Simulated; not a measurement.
# In: single points about a listed cell, part 2 of 2

Aim: see how energy, forces, stress and gap of In answer to moves of single atoms, random distortions, further strains and shifts. Nothing is relaxed unless a step says so.

DFT PBE, scalar-relativistic, plane waves, PAW. The steps go on from the part before.

## Step 5: The same system, input altered

Input file input.yaml:

```yaml
crystal:
  lattice:
    - [1.6696368166, 0.9639652655, 8.20746325]
    - [-1.6696368166, 0.9639652655, 8.20746325]
    - [0.0, -1.927930531, 8.20746325]
  atoms:
    - { symbol: In, position: [0.0036552098, 0.0036552098, 0.0036552098] }
    - { symbol: In, position: [0.77801224, 0.77801224, 0.77801224] }
    - { symbol: In, position: [0.22198776, 0.22198776, 0.22198776] }
basis:
  ecutwfc: 420
kpoints:
  mp_grid: { grid: [12, 12, 12] }
hamiltonian:
  xc: pbe
scf:
  occupations: { method: gaussian, width: 0.1 }
  max_iter: 3
output:
  forces: true
  eigenvalues: true
  stress: true
```

Launch:

```
> dft run input.yaml --threads 1 --pin off --max-ram 1331MiB --backend cpu --events-out ev --progress --plain --runs-dir out
```

Log:

```text
Warning: RAYON_NUM_THREADS=1 ignored (pool sized by the plan → 1); use --threads N
basis.fft_grid_basis auto: the FFT boxes are laid along the combinations [[1, 0, -1], [0, 1, -1], [0, 0, 1]] of the cell's own vectors, 3.339, 3.339 and 8.431 Å long. The dense box has 24×24×60 points. Along the cell's own vectors, as sized, it would have 60×60×60, 6.25 times as many. Of the 6 symmetry operations that the crystal satisfies within crystal.symmetry.tolerance (time reversal apart; of a slab, those that keep its plane) the dense box along the cell's own vectors carries 6, and the one as laid loses 4 of those. basis.fft_grid_basis: typed keeps the cell's own vectors: state it where this run's energies or levels are differenced outside the engine with another run's, or held beside a run that keeps those vectors.
Engine: dft, aarch64-unknown-linux-gnu
Pseudopotentials: kind: paw
Pseudopotential: In, paw, valence charge 13, recommended cutoff 420 eV (normal), In.paw
Functional definition: PBE
  parameter kappa = 0.804
  parameter beta = 0.06672455060314922
  exchange = pbe_x(kappa = kappa, mu = beta*pi^2/3)
  correlation = pbe_c(beta = beta)
Crystal: 3 atoms, lattice volume = 79.258 Å³
Basis set: ecut = 420 eV, 1569 PW (Γ), FFT grids on a1−a3, a2−a3, a3, exchange–correlation on 48×48×120 points (8 copies of the dense FFT grid, shifted against one another)
Bands: 24, of which v1, the nominal top of the filled ones, is band 20 counted from 1 (19 counted from 0)
Symmetry: 6 space group operations
Space group: R3m (ITA 160), of the structure as read, at distance tolerance 4.3e-5 Å
k-points: 189 of 1728 (time reversal used)
Non-local potential: In, projectors of the file, l = 0: 2, l = 1: 2, l = 2: 2, l = 3: 2
PAW form: soft (Blöchl's): semilocal exchange-correlation on the pseudo side does not see the compensation charge
PAW one-centre angular grid: In, 590 points (default); XC on 64 Gauss nodes
Initial density: superposition of atomic densities (neutral atoms: chi_scale 0, normalization atom), corrected by the library's trained network
Initial wavefunctions: pseudopotential atomic-orbital guess
Functional: x = pbe(κ = 0.804, μ = 0.2195149727645171), c = pbe(β = 0.06672455060314922)
SCF iter   1: F=—  HF=-16793.501432 eV  |F-HF|=—  |Δ(HF+E_count)|=         —  Δρ=1.02e-3  dr2=1.18e-3  ethr=1.77e-3  ⟨swp⟩=4.3  Hψ=46464  notcnv=0
preconditioner: auto → Kerker (q_TF=auto, 2.424 Å⁻¹)  [metal: Δε(μ)=0.015 eV  Ē_g=15.195 eV  σ=0.100 eV  W_gap=0.09  n_scr=24 (ndim 8)  ℏωp=26.0 eV  f_vac=0.000  D(μ)=1.08/eV (n_scr^D=4)]
SCF iter   2: F=—  HF=-16793.501447 eV  |F-HF|=—  |Δ(HF+E_count)|=   1.42e-5  Δρ=7.21e-4  dr2=5.49e-4  ethr=3.02e-6  ⟨swp⟩=2.8  Hψ=21068  notcnv=0
SCF iter   3: F=—  HF=-16793.501470 eV  |F-HF|=—  |Δ(HF+E_count)|=   2.38e-5  Δρ=1.26e-4  dr2=2.54e-5  ethr=1.41e-6  ⟨swp⟩=3.0  Hψ=20566  notcnv=0
Error: did not converge after 3 iterations: dr2 = 2.54e-5 (threshold 1.00e-7), under the density mixer `msr1`, which `scf.mixing.algorithm: auto` chose by the deck's other keys (type `scf.mixing.algorithm: msr1` to keep it); raise `scf.max_iter`, which need not help a stalled SCF, or adjust the mixing (`scf.mixing`) or, under a smearing, its width (`scf.occupations.width`, in either direction: another width is another result); this SCF holds its density and magnetisation to the symmetry operations that it keeps, and cannot end on a state that breaks one of them: if the state sought breaks one, re-run with `crystal.symmetry.detect: false`, without `crystal.symmetry.time_reversal: true`, on a non-collinear deck whose state breaks time reversal, with `crystal.symmetry.time_reversal: false` beside it (there exact exchange or a DFT+U term alone can polarise the run; a magnetic state wants starting moments), where the deck allows it (that run may end on another state, and need not converge either); this run sums exchange and correlation on more points than the dense box has (`basis.xc_grid`), where a deck that converges on the dense box may not converge: try another level (where the key is left out runs that use forces, runs that use the stress, dielectric runs by a finite field, finite-displacement phonons, runs of phonons.displacement_patterns under a GGA or a meta-GGA, phonons by method: dfpt, dielectric runs by the response, runs on support functions, runs on PAW files under a meta-GGA or a hybrid on one, runs at kind: all_electron or under a hybrid on a GGA, runs under a text's formulas of a gradient, and runs on PAW files that evaluate rPW86 or Becke's exchange or LYP's correlation can take a finer level, which can go by the root key accuracy; a number is taken as typed), or, where it is served, `1`, the dense box, on which forces and the stress change with where the atoms sit on the grid; a lower level also moves a field's Born charges, by the response (dielectric, § Limitations, in the input reference) or by a finite field; under a meta-GGA, try another mixer (`scf.mixing.algorithm: anderson` or `broyden`); mind that the stability of the state on which such a run converges can go unchecked at the default of `scf.lower_state_search`; see `basis.xc_grid`, Limitations — the other mixer that `auto` picks from is left to try (`scf.mixing.algorithm: broyden`); it can need more iterations, either can converge an SCF that the other leaves open, and the two can end on different states; the input reference at `scf.mixing.algorithm` says more, and from which start to try it
```

Wall time 49 s (1 thread of an Arm CPU, shared host); peak memory 0.48 GiB.

Residual by cycle in both runs. The quantity is the density residual dr2, in eV.

```csv
cycle,this run,step 4
1,0.00118,0.00126
2,5.5e-4,5.7e-4
3,2.5e-5,1.3e-4
4,-,2.5e-5
5,-,1.6e-6
6,-,2.1e-7
7,-,4.1e-9
```

## Step 6: Why it ended so

The SCF did not converge in 3 cycles. The density residual dr2 fell from 0.00118 to 2.5e-5 eV (threshold 1.0e-7) and was still falling. Its numbers are not properties of the system.

In the input, scf.max_iter is 3. The cap on SCF cycles is too low for this system: the loop was cut off before the input and output densities agreed.

Remedy: delete scf.max_iter (the default then holds).

## Step 7: Forces of step 4

Sizes of the forces (eV/Å): In1 0.19, In2 0.10, In3 0.09.

## Step 8: A distortion of lower symmetry

Against the listed cell: strain xx, yy, zz, yz, xz, xy = -2.2, +0.9, -6.7, +1.9, +3.3, -2.7 %; atoms moved by 0.15 Å root mean square, at most 0.17 Å.

Input file input.yaml:

```yaml
crystal:
  lattice:
    - [1.8782212698, 1.0844195157, 7.7334832021]
    - [-1.3860522776, 1.175314544, 7.622686103]
    - [0.3248018997, -1.787969072, 7.6226759291]
  atoms:
    - { symbol: In, position: [0.0, 0.0312117438, -0.0312117438] }
    - { symbol: In, position: [0.7224933374, 0.7898349293, 0.8210466732] }
    - { symbol: In, position: [0.2775066626, 0.1789533268, 0.2101650707] }
basis:
  ecutwfc: 420
kpoints:
  mp_grid: { grid: [14, 12, 12] }
hamiltonian:
  xc: pbe
scf:
  occupations: { method: gaussian, width: 0.1 }
output:
  forces: true
  stress: true
  eigenvalues: true
```

Launch:

```
> dft run input.yaml --threads 1 --pin off --max-ram 1331MiB --backend cpu --events-out ev --progress --plain --runs-dir out
```

Log, shortened:

```text
Warning: 1 symmetry operations that the atoms keep within the bar at which the run's group was sought (crystal.symmetry.tolerance 1.0e-5, or twice it) were not taken beside the 1 unitary ones that the detection took (of a slab, those that keep its plane). If the more symmetric cell is [...]
Warning: RAYON_NUM_THREADS=1 ignored (pool sized by the plan → 1); use --threads N
[...]
[... 3 set-up lines as earlier in the session ...]
[...]
Crystal: 3 atoms, lattice volume = 72.781 Å³
Basis set: ecut = 420 eV, 1443 PW (Γ), FFT grids on a1−a3, −a1+a2, a3, exchange–correlation on 48×48×108 points (8 copies of the dense FFT grid, shifted against one another)
Bands: 24, of which v1, the nominal top of the filled ones, is band 20 counted from 1 (19 counted from 0)
[... 1 set-up line as earlier in the session ...]
Space group: P1 (ITA 1), of the structure as read, at distance tolerance 4.2e-5 Å
k-points: 1012 of 2016 (time reversal used)
[...]
SCF iter   1: F=—  HF=-16793.281119 eV  |F-HF|=—  |Δ(HF+E_count)|=         —  Δρ=1.18e-3  dr2=1.25e-3  ethr=1.77e-3  ⟨swp⟩=5.6  Hψ=105403  notcnv=0
[...]
SCF iter   6: F=-16793.277863 eV  HF=-16793.277863 eV  |F-HF|=7.45e-8  |Δ(HF+E_count)|=   1.12e-7  Δρ=1.33e-5  dr2=7.99e-8  ethr=2.56e-10  ⟨swp⟩=6.5  Hψ=100499  notcnv=0
[...]
SCF converged after 6 iterations
Free energy (F): -16793.277863 eV
[...]
E sigma→0 (E₀):  -16793.274262 eV
Entropy (-TS):   -0.007203 eV (-2.401 meV/atom)
Fermi energy:    11.387477 eV
[...]
--- Forces (eV/Å), atoms counted from 1 ---
  atom   1  In     0.03433700    -0.05948019     0.00000610
  atom   2  In     0.17777532     0.14228256    -0.27675490
  atom   3  In    -0.21211128    -0.08280415     0.27674877
[...]
--- Stress (GPa, compression-positive) ---
        5.991696       0.632273      -0.756136
        0.632273       5.261706      -0.436554
       -0.756136      -0.436554       9.054208
  P = ⅓ Tr σ = 6.7692 GPa (67.692 kbar)
--- Band table (eV; the first three rows and the last of 1012) ---
  k-point 0: bands = ["-3.5355", "-3.4693", "-3.4389", "-3.4332", "-3.3787", "-3.3767", "-3.3198", "-3.2839", "-3.2707", "-3.2358", "-3.1853", "-3.1530", "-3.0310", "-3.0235", "-2.9707", "1.2581", "4.1292", "4.1526", "12.8118", "12.8384", "19.2401", "19.8648", "20.1429", "20.2395"]
[...]
```

It took 3.8 min on 1 thread of an Arm CPU, shared host; peak memory 1.2 GiB.

## Step 9: A change within the space group

Against the listed cell: strain xx, yy, zz, yz, xz, xy = +2.9, +2.9, -0.1, +0.0, +0.0, +0.0 %; atoms moved by 0.10 Å root mean square, at most 0.12 Å.

Input file input.yaml:

```yaml
crystal:
  lattice:
    - [1.717455215, 0.9915732307, 8.1963011]
    - [-1.717455215, 0.9915732307, 8.1963011]
    - [0.0, -1.9831464614, 8.1963011]
  atoms:
    - { symbol: In, position: [0.0, 0.0, 0.0] }
    - { symbol: In, position: [0.7730381295, 0.7730381295, 0.7730381295] }
    - { symbol: In, position: [0.2269618705, 0.2269618705, 0.2269618705] }
basis:
  ecutwfc: 420
kpoints:
  mp_grid: { grid: [15, 15, 15] }
hamiltonian:
  xc: pbe
scf:
  occupations: { method: gaussian, width: 0.1 }
output:
  forces: true
  stress: true
  eigenvalues: true
  populations: true
```

Launch:

```
> dft run input.yaml --threads 1 --pin off --max-ram 1331MiB --backend cpu --events-out ev --progress --plain --runs-dir out
```

Log, shortened:

```text
Warning: RAYON_NUM_THREADS=1 ignored (pool sized by the plan → 1); use --threads N
[...]
[... 3 set-up lines as earlier in the session ...]
[...]
Crystal: 3 atoms, lattice volume = 83.749 Å³
Basis set: ecut = 420 eV, 1617 PW (Γ), FFT grids on a1−a3, a2−a3, a3, exchange–correlation on 48×48×120 points (8 copies of the dense FFT grid, shifted against one another)
Bands: 24, of which v1, the nominal top of the filled ones, is band 20 counted from 1 (19 counted from 0)
[... 1 set-up line as earlier in the session ...]
Space group: R-3m (ITA 166), of the structure as read, at distance tolerance 4.4e-5 Å
k-points: 344 of 3375
[...]
SCF iter   1: F=—  HF=-16793.480384 eV  |F-HF|=—  |Δ(HF+E_count)|=         —  Δρ=1.47e-3  dr2=7.10e-3  ethr=1.77e-3  ⟨swp⟩=5.7  Hψ=35824  notcnv=0
[...]
SCF iter   7: F=-16793.476772 eV  HF=-16793.476772 eV  |F-HF|=5.65e-8  |Δ(HF+E_count)|=   1.27e-7  Δρ=1.04e-5  dr2=6.30e-8  ethr=2.56e-10  ⟨swp⟩=7.0  Hψ=37610  notcnv=0
[...]
SCF converged after 7 iterations
Free energy (F): -16793.476772 eV
[...]
E sigma→0 (E₀):  -16793.473230 eV
Entropy (-TS):   -0.007083 eV (-2.361 meV/atom)
Fermi energy:    9.386475 eV
[...]
--- Forces (eV/Å), atoms counted from 1 ---
  atom   1  In    -0.00000000     0.00000000     0.00000000
  atom   2  In     0.00000000    -0.00000000     0.36652583
  atom   3  In     0.00000000     0.00000000    -0.36652583
[...]
--- Stress (GPa, compression-positive) ---
       -0.541883       0.000000       0.000000
        0.000000      -0.541883      -0.000000
        0.000000      -0.000000       0.719047
  P = ⅓ Tr σ = -0.1216 GPa (-1.216 kbar)
--- Band table (eV; the first three rows and the last of 344) ---
[... band rows left out ...]
[...]
--- Löwdin populations: 3 sites ---
  site symbol       q [e]
     0     In     12.9780
     1     In     12.9838
     2     In     12.9838
  spilling = 0.001397 (of n_electrons = 39.000000)
```

Wall time 78 s (1 thread of an Arm CPU, shared host); peak memory 0.68 GiB.

Per atom:

```csv
atom,Löwdin electrons
In1,12.98
In2,12.98
In3,12.98
```

## Step 10: Results

The summary covers parts 1 to 2.

| step | case | energy (meV/atom) | pressure (GPa) | largest force (eV/Å) | gap on the mesh (eV) |
| --- | --- | --- | --- | --- | --- |
|  | listed cell | 0 | 1.6 | 0.00 | 0.00 |
| 3 | a random distortion, cell strained | +4.7* | 0.0 | 0.23 | 0.00 |
| 4 | a single atom displaced | +3.6* | 1.7 | 0.19 | 0.00 |
| 8 | a distortion of lower symmetry | +78.4* | 6.8 | 0.36 | 0.00 |
| 9 | a change within the space group | +12.1 | -0.1 | 0.37 | 0.00 |

Energies are counted from the listed cell, with the smearing taken to zero; a star marks another k mesh, which can shift energies by itself, so starred rows don't rank against the others. A gap of 0.00 means none on the mesh at this level.

In words: At the listed geometry the pressure is 1.6 GPa and the largest force 0.00 eV/Å: not this functional's equilibrium. Among the distorted cells of the listed formula and level the largest force, 0.37 eV/Å, comes in step 9, shared by 2 atoms. The pressure is 6.8 GPa in the smallest cell and -0.1 GPa in the largest; between them shape and moved atoms count too. The distorted cells of the listed formula and level show no gap on the mesh.
